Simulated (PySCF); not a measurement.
# CuF (SMILES [F][Cu]) at BLYP/def2-TZVPP

What is the energy change on altering one bond length of CuF at BLYP/def2-TZVPP? The job is set up through a Python script.

The results are computed with PySCF 2.14.0.

2 further runs of the same task are left out: 2 set aside as unsound or not needed.

**The experiment to reproduce.**

From NIST CCCBDB, for the gas: dipole moment 5.77 D.

The runs below are set against these values where they give the same quantity.

**1. The system as given**

The species is CuF (2 atoms), meant as a singlet with charge 0. As SMILES, `[F][Cu]`. The coordinates come from a PBE0-D4/def2-TZVP relaxation.

Bond lengths: F1–Cu2 1.765 Å.

**2. A single-point energy at BLYP/def2-TZVPP**

Input file calc.py:

```python
# [F][Cu]
from pyscf import gto, dft

mol = gto.Mole()
mol.atom = '''
F      1.419203    -0.508223     0.712578
Cu    -1.419203     0.508223    -0.712578
'''
mol.spin = 0
mol.verbose = 3
mol.max_memory = 1860
mol.unit = 'bohr'
mol.charge = 0
mol.basis = 'def2-tzvpp'
mol.build()

calc0 = dft.RKS(mol, xc='blyp')
calc0.conv_tol = 1e-10
calc0.grids.level = 5
calc0.kernel()
if not calc0.converged:
    calc0 = calc0.newton().run(calc0.mo_coeff, calc0.mo_occ)

e_final = calc0.e_tot
print('E = %.10f Eh' % e_final)
```

Command:

```sh
$ OMP_NUM_THREADS=1 python calc.py
```

What it wrote:

```text
converged SCF energy = -1740.5069878747
E = -1740.5069878747 Eh
```

It took 7.8 s on 1 thread of Arm Neoverse V2, shared host; peak memory 0.46 GiB.

**3. The distorted shape**

Input file input.py:

```python
from pyscf import gto, dft

mol = gto.M(
    atom='''
F      2.838346    -1.016425     1.425126
Cu    -1.419203     0.508223    -0.712578
''',
    max_memory=1860,
    spin=0,
    verbose=3,
    unit='bohr',
    basis='def2-tzvpp',
)

ks = dft.RKS(mol, xc='blyp')
ks.conv_tol = 1e-10
ks.grids.level = 5
ks.kernel()
if not ks.converged:
    ks = ks.newton().run(ks.mo_coeff, ks.mo_occ)

e_final = ks.e_tot
print('E(%s) = %.9f' % ('BLYP', e_final))
```

Command:

```sh
$ OMP_NUM_THREADS=1 python input.py
```

What it wrote:

```text
converged SCF energy = -1740.43654458318
E(BLYP) = -1740.436544583
```

Wall time 10 s (1 thread of Arm Neoverse V2, shared host); peak memory 0.46 GiB.

**4. Outcome**

Level: BLYP/def2-TZVPP.

| quantity | value |
| --- | --- |
| first shape: total energy | -1740.50699 Eh |
| first shape: dipole moment | 4.52 D |
| first shape: HOMO energy | -6.00 eV |
| first shape: LUMO energy | -4.17 eV |
| first shape: HOMO–LUMO gap | 1.83 eV |
| distorted shape: total energy | -1740.43654 Eh |
| distorted shape: dipole moment | 6.76 D |
| distorted shape: HOMO energy | -5.87 eV |
| distorted shape: LUMO energy | -5.24 eV |
| distorted shape: HOMO–LUMO gap | 0.64 eV |
| energy change with the F1–Cu2 bond stretched from 1.765 to 2.647 Å | 1.917 eV |

What this shows: With the F1–Cu2 bond stretched from 1.765 to 2.647 Å the energy rises by 1.92 eV (185 kJ/mol). The first shape isn't relaxed at this level, so the change isn't measured from a minimum. A restricted reference can't describe the breaking bond well at this length. The measured dipole moment is 5.77 D (NIST CCCBDB); the computed value is 1.25 D (22 %) too low.
